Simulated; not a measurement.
**MgTi: trial inputs**

Aim: change settings of a sound input for MgTi at random, sound and unsound, see how each run ends, and step back from each failure until it runs.

Method: DFT PBE, scalar-relativistic, plane waves, PAW for the reference; the trials change it, as their inputs show.

7 further runs of the same task are left out: 1 for a known fault of the program, 2 that didn't finish, 4 set aside as unsound or not needed.

## (1) The system as given

Symmetry: P-6m2, No. 187, hexagonal system. The conventional cell has a = 2.894 Å, b = 2.894 Å, c = 5.259 Å, α = 90.00°, β = 90.00°, γ = 120.00°. Around Mg (site symmetry -6m2) lie 6 Mg at 2.89 Å and 6 Ti at 3.12 Å. Around Ti (site symmetry -6m2) lie 6 Ti at 2.89 Å and 6 Mg at 3.12 Å.

As a file:

```xyz
2
Lattice="2.8943 0.0000 0.0000 -1.4472 2.5066 0.0000 0.0000 0.0000 5.2589" Properties=species:S:1:pos:R:3 pbc="T T T"
Mg    0.0000    0.0000    0.0000
Ti    1.4472    0.8355    2.6295
```

The structure comes from the Materials Project (structure only); it is used as listed.

## (2) The reference input

input.yaml reads:

```yaml
crystal:
  lattice:
    - [2.8943431265, 0.0, 0.0]
    - [-1.4471715632, 2.5065746748, 0.0]
    - [0.0, 0.0, 5.258921]
  atoms:
    - { symbol: Mg, position: [0.0, 0.0, 0.0] }
    - { symbol: Ti, position: [0.66666667, 0.33333333, 0.5] }
basis:
  ecutwfc: 420
kpoints:
  mp_grid: { grid: [6, 6, 4] }
hamiltonian:
  xc: pbe
scf:
  occupations: { method: gaussian, width: 0.1 }
output:
  forces: true
  stress: true
  eigenvalues: true
```

Its results, from an earlier run: -2211.5068 eV/atom at zero smearing, pressure 0.58 GPa, largest force 0.000 eV/Å, no gap on the mesh, in 7 SCF cycles and 3.7 s.

The inputs are trials, many of them unsound on purpose. Their numbers show the effect of the settings and aren't properties of the material. Energies are extrapolated to zero smearing. Many trials also carry a cap on SCF cycles, which stays when other changes are undone.

## (3) Trial 1

Changes to input.yaml since step 2:

```diff
@@ -7,3 +7,3 @@
     - { symbol: Mg, position: [0.0, 0.0, 0.0] }
-    - { symbol: Ti, position: [0.66666667, 0.33333333, 0.5] }
+    - { symbol: Ti, position: [0.6666666667, 0.3333333333, 0.5] }
 basis:
@@ -15,3 +15,3 @@
 scf:
-  occupations: { method: gaussian, width: 0.1 }
+  occupations: { method: tetrahedron_uncorrected }
 output:
```

Launch:

```sh
> dft run input.yaml --threads 1 --pin off --max-ram 1331MiB --backend cpu --events-out ev --progress --plain --runs-dir out
```

Output, shortened:

```text
Warning: RAYON_NUM_THREADS=1 ignored (pool sized by the plan → 1); use --threads N
[...]
Pseudopotentials: kind: paw
Pseudopotential: Mg, paw, valence charge 10, recommended cutoff 420 eV (normal), Mg.paw
Pseudopotential: Ti, paw, valence charge 12, recommended cutoff 420 eV (normal), Ti.paw
Functional definition: PBE
[...]
Crystal: 2 atoms, lattice volume = 38.153 Å³
Basis set: ecut = 420 eV, 737 PW (Γ), exchange–correlation on 40×40×72 points (8 copies of the dense FFT grid, shifted against one another)
Bands: 15, of which v1, the nominal top of the filled ones, is band 11 counted from 1 (10 counted from 0)
Symmetry: 12 space group operations
Space group: P-6m2 (ITA 187), of the structure as read, at distance tolerance 3.4e-5 Å
k-points: 21 of 144 (time reversal used)
[...]
SCF iter   1: F=—  HF=-4422.991633 eV  |F-HF|=—  |Δ(HF+E_count)|=         —  Δρ=5.21e-3  dr2=2.72e-2  ethr=1.77e-3  ⟨swp⟩=5.9  Hψ=1461  notcnv=0
[...]
SCF iter   7: F=-4422.987159 eV  HF=-4422.987159 eV  |F-HF|=4.06e-9  |Δ(HF+E_count)|=   1.61e-7  Δρ=9.15e-6  dr2=2.73e-8  ethr=4.55e-10  ⟨swp⟩=3.4  Hψ=1277  notcnv=0
[...]
SCF converged after 7 iterations
Free energy (F): -4422.987159 eV
[...]
E sigma→0 (E₀):  -4422.987159 eV
Entropy (-TS):   -0.011629 eV (-5.815 meV/atom)
Fermi energy:    9.436454 eV
[...]
--- Forces (eV/Å), atoms counted from 1 ---
  atom   1  Mg     0.00000000     0.00000000     0.00000000
  atom   2  Ti    -0.00000000    -0.00000000    -0.00000000
[...]
--- Stress (GPa, compression-positive) ---
        1.254245      -0.000000       0.000000
       -0.000000       1.254245       0.000000
        0.000000       0.000000       0.242575
  P = ⅓ Tr σ = 0.9170 GPa (9.170 kbar)
--- Band table (eV; the first three rows and the last of 21) ---
  k-point 0: bands = ["-65.8891", "-47.2817", "-32.6288", "-32.6288", "-32.5949", "-23.6198", "-23.2102", "-23.2102", "2.6345", "7.0950", "8.0349", "10.5736", "10.5736", "12.0328", "12.0328"]
[...]
```

Run time: 2.5 s. Hardware: 1 thread of an x86-64 CPU, shared host; peak memory 0.3 GiB.

The run converges in 7 SCF iterations on 21 irreducible k-points: energy 13.3 meV per atom above the reference, pressure 0.92 GPa, no gap on the mesh.

## (4) Trial 2

input.yaml reads:

```yaml
crystal:
  lattice:
    - [2.8943431265, 0.0, 0.0]
    - [-1.4471715632, 2.5065746748, 0.0]
    - [0.0, 0.0, 5.258921]
  atoms:
    - { symbol: Mg, position: [0.0, 0.0, 0.0] }
    - { symbol: Ti, position: [0.6666666667, 0.3333333333, 0.5] }
  symmetry: { time_reversal: false }
basis:
  ecutwfc: 420
  precision: f64
kpoints:
  mp_grid: { grid: [3, 3, 1] }
hamiltonian:
  xc: pbe
  hubbard: { sites: [{ species: Ti, l: d, u: 4.6, j: 0.65 }] }
scf:
  occupations: { method: gaussian, width: 0.1 }
output:
  forces: true
  stress: true
  eigenvalues: false
```

Launch:

```sh
> dft run input.yaml --threads 1 --pin off --max-ram 1331MiB --backend cpu --events-out ev --progress --plain --runs-dir out
```

Output:

```text
Error: inconsistent input (crystal.symmetry.time_reversal, crystal.symmetry.detect): time_reversal: false is refused where crystal.symmetry.detect is not typed false — with detection left on, false cannot take time reversal from the run: detection, or the section that takes its place, decides whether it is kept; type detect: false (a key that needs symmetry detection or time reversal refuses this as the deck is read) to solve every point of the mesh, or of kpoints.list, by itself, or drop time_reversal
```

It took 0.04 s on 1 thread, shared host; peak memory 0.04 GiB.

The program refuses the input.

## (5) Trial 2, with the symmetry keys set back

Changes to input.yaml since step 4:

```diff
@@ -8,3 +8,2 @@
     - { symbol: Ti, position: [0.6666666667, 0.3333333333, 0.5] }
-  symmetry: { time_reversal: false }
 basis:
```

Launch:

```sh
> dft run input.yaml --threads 1 --pin off --max-ram 1331MiB --backend cpu --events-out ev --progress --plain --runs-dir out
```

Output, shortened:

```text
settings of this run that can trade accuracy for cost: output.eigenvalues: false. Do not mix this run's numbers with those of runs without the same settings; the input reference describes each key
Warning: RAYON_NUM_THREADS=1 ignored (pool sized by the plan → 1); use --threads N
Mg: projections on atomic orbitals take those of the free atom [He] 2s2 2p6 3s2, of charge +0.00 (hamiltonian.pseudopotentials.projection_atoms); the dataset's partial waves leave at most 2.0e-8 of an orbital's norm unspanned inside its sphere
Ti: projections on atomic orbitals take those of the free atom [Ne] 3s2 3p6 3d2 4s2, of charge +0.00 (hamiltonian.pseudopotentials.projection_atoms); the dataset's partial waves leave at most 4.1e-7 of an orbital's norm unspanned inside its sphere
[...]
Pseudopotentials: kind: paw
Pseudopotential: Mg, paw, valence charge 10, recommended cutoff 420 eV (normal), Mg.paw
[...]
SCF iter  10: F=-4418.711021 eV  HF=-4418.711021 eV  |F-HF|=2.73e-9  |Δ(HF+E_count)|=   1.88e-6  Δρ=2.67e-6  dr2=1.80e-9  ethr=4.55e-10  ⟨swp⟩=4.0  Hψ=177  notcnv=0
[...]
SCF converged after 10 iterations
Free energy (F): -4418.711021 eV
[...]
E sigma→0 (E₀):  -4418.711021 eV
Fermi energy:    9.657027 eV
[...]
--- DFT+U+J on-site energies (Liechtenstein; fll double counting; per corrected site; eV) ---
  site 1 (l=d): U=4.6000  J=0.6500  Tr N=3.2635  E_int=20.589453  E_dc=16.320040  E_U=4.269413
--- Forces (eV/Å), atoms counted from 1 ---
  atom   1  Mg     0.00000000     0.00000000    -0.00000000
  atom   2  Ti     0.00000000    -0.00000000     0.00000000
[...]
--- Stress (GPa, compression-positive) ---
        1.703098       0.000000       0.000000
        0.000000       1.703098       0.000000
        0.000000       0.000000      -2.037828
  P = ⅓ Tr σ = 0.4561 GPa (4.561 kbar)
Occupation matrices written to <dir>
settings of this run that can trade accuracy for cost: output.eigenvalues: false. Do not mix this run's numbers with those of runs without the same settings; the input reference describes each key
```

It took 2.3 s on 1 thread of an x86-64 CPU, shared host; peak memory 0.28 GiB.

The run converges in 10 SCF iterations on 3 irreducible k-points: pressure 0.46 GPa. Under a U the state reached may not be the lowest.

## (6) Trial 3

Changes to input.yaml since step 2:

```diff
@@ -7,3 +7,3 @@
     - { symbol: Mg, position: [0.0, 0.0, 0.0] }
-    - { symbol: Ti, position: [0.66666667, 0.33333333, 0.5] }
+    - { symbol: Ti, position: [0.6666666667, 0.3333333333, 0.5] }
 basis:
@@ -16,2 +16,5 @@
   occupations: { method: gaussian, width: 0.1 }
+  mixing: { algorithm: pulay }
+  initial_density: { chi_scale: 0, normalization: atom }
+  max_iter: 50
 output:
```

Launch:

```sh
> dft run input.yaml --threads 1 --pin off --max-ram 1331MiB --backend cpu --events-out ev --progress --plain --runs-dir out
```

Output:

```text
Error: YAML parse error: error: line 17 column 24: unknown variant `pulay`, expected one of auto, anderson, broyden, msr1
  --> <input>:17:24
   |
15 | scf:
16 |   occupations: { method: gaussian, width: 0.1 }
17 |   mixing: { algorithm: pulay }
   |                        ^ unknown variant `pulay`, expected one of auto, anderson, broyden, msr1
18 |   initial_density: { chi_scale: 0, normalization: atom }
19 |   max_iter: 50
   |
```

Wall time 0.03 s (1 thread, shared host); peak memory 0.04 GiB.

The program refuses the input.

With the mixing set back no drawn change is left, and the reference run shows that this converges.

## (7) Trial 4

Changes to input.yaml since step 2:

```diff
@@ -7,3 +7,3 @@
     - { symbol: Mg, position: [0.0, 0.0, 0.0] }
-    - { symbol: Ti, position: [0.66666667, 0.33333333, 0.5] }
+    - { symbol: Ti, position: [0.6666666667, 0.3333333333, 0.5] }
 basis:
@@ -11,3 +11,3 @@
 kpoints:
-  mp_grid: { grid: [6, 6, 4] }
+  mp_grid: { grid: [2, 7, 3] }
 hamiltonian:
```

Launch:

```sh
> dft run input.yaml --threads 1 --pin off --max-ram 1331MiB --backend cpu --events-out ev --progress --plain --runs-dir out
```

Output, shortened:

```text
Warning: crystal.symmetry: narrowed to the stabiliser of the k-point mesh — unitary ops 12 → 2; excluded 10 operations that carry a point of the 2×7×3 mesh (shift [0, 0, 0]) off the mesh (the run samples exactly the mesh kpoints.mp_grid names, as under crystal.symmetry.detect: false, and [...]
Warning: RAYON_NUM_THREADS=1 ignored (pool sized by the plan → 1); use --threads N
[...]
Pseudopotentials: kind: paw
Pseudopotential: Mg, paw, valence charge 10, recommended cutoff 420 eV (normal), Mg.paw
Pseudopotential: Ti, paw, valence charge 12, recommended cutoff 420 eV (normal), Ti.paw
Functional definition: PBE
[...]
Crystal: 2 atoms, lattice volume = 38.153 Å³
Basis set: ecut = 420 eV, 737 PW (Γ), exchange–correlation on 40×40×72 points (8 copies of the dense FFT grid, shifted against one another)
Bands: 15, of which v1, the nominal top of the filled ones, is band 11 counted from 1 (10 counted from 0)
Symmetry: 2 space group operations
k-points: 16 of 42 (time reversal used)
[...]
SCF iter   1: F=—  HF=-4423.286908 eV  |F-HF|=—  |Δ(HF+E_count)|=         —  Δρ=1.47e-2  dr2=6.07e-2  ethr=1.77e-3  ⟨swp⟩=5.1  Hψ=1086  notcnv=0
[...]
SCF iter   6: F=-4423.264880 eV  HF=-4423.264880 eV  |F-HF|=2.97e-8  |Δ(HF+E_count)|=   2.09e-7  Δρ=1.94e-5  dr2=5.55e-8  ethr=4.55e-10  ⟨swp⟩=3.7  Hψ=1072  notcnv=0
[...]
SCF converged after 6 iterations
Free energy (F): -4423.264880 eV
[...]
E sigma→0 (E₀):  -4423.259796 eV
Entropy (-TS):   -0.010168 eV (-5.084 meV/atom)
Fermi energy:    9.223022 eV
[...]
--- Forces (eV/Å), atoms counted from 1 ---
  atom   1  Mg    -0.00836778     0.03001987     0.00000000
  atom   2  Ti     0.00836736    -0.03001974    -0.00000000
[...]
--- Stress (GPa, compression-positive) ---
       -3.119277      -0.169589       0.000000
       -0.169590      -3.366874       0.000000
        0.000000       0.000000      -1.148086
  P = ⅓ Tr σ = -2.5447 GPa (-25.447 kbar)
--- Band table (eV; the first three rows and the last of 16) ---
  k-point 0: bands = ["-65.7298", "-47.3616", "-32.4694", "-32.4530", "-32.4504", "-23.6539", "-23.4454", "-23.1858", "2.6718", "7.0269", "8.0462", "10.4269", "10.4684", "11.8798", "12.0488"]
[...]
```

It took 2.3 s on 1 thread of an x86-64 CPU, shared host; peak memory 0.3 GiB.

The run converges in 6 SCF iterations on 16 irreducible k-points: energy 123 meV per atom below the reference, pressure -2.54 GPa, largest force 0.031 eV/Å, no gap on the mesh. It warns that the mesh lowers the symmetry.

## (8) Trial 5

Changes to input.yaml since step 2:

```diff
@@ -7,3 +7,3 @@
     - { symbol: Mg, position: [0.0, 0.0, 0.0] }
-    - { symbol: Ti, position: [0.66666667, 0.33333333, 0.5] }
+    - { symbol: Ti, position: [0.6666666667, 0.3333333333, 0.5] }
 basis:
@@ -13,5 +13,7 @@
 hamiltonian:
-  xc: pbe
+  xc: revpbe
 scf:
   occupations: { method: gaussian, width: 0.1 }
+  eigensolver: { real_solve: false }
+  max_iter: 67
 output:
```

Launch:

```sh
> dft run input.yaml --threads 1 --pin off --max-ram 1331MiB --backend cpu --events-out ev --progress --plain --runs-dir out
```

Output, shortened:

```text
[...]
SCF converged after 7 iterations
Free energy (F): -4428.170208 eV
[...]
E sigma→0 (E₀):  -4428.159590 eV
Entropy (-TS):   -0.021237 eV (-10.619 meV/atom)
Fermi energy:    9.524401 eV
[...]
--- Forces (eV/Å), atoms counted from 1 ---
  atom   1  Mg     0.00000000     0.00000000     0.00000000
  atom   2  Ti     0.00000000    -0.00000000    -0.00000000
[...]
--- Stress (GPa, compression-positive) ---
        2.726663      -0.000000       0.000000
       -0.000000       2.726663       0.000000
        0.000000       0.000000       1.511241
  P = ⅓ Tr σ = 2.3215 GPa (23.215 kbar)
--- Band table (eV; the first three rows and the last of 21) ---
  k-point 0: bands = ["-65.8940", "-47.2785", "-32.4945", "-32.4945", "-32.4633", "-23.5563", "-23.1678", "-23.1678", "2.7282", "7.1887", "8.1022", "10.6665", "10.6665", "12.1478", "12.1478"]
[...]
```

It took 3.5 s on 1 thread of an x86-64 CPU, shared host; peak memory 0.31 GiB.

The run converges in 7 SCF iterations on 21 irreducible k-points: pressure 2.32 GPa, no gap on the mesh.

[end of part 1 of 2]
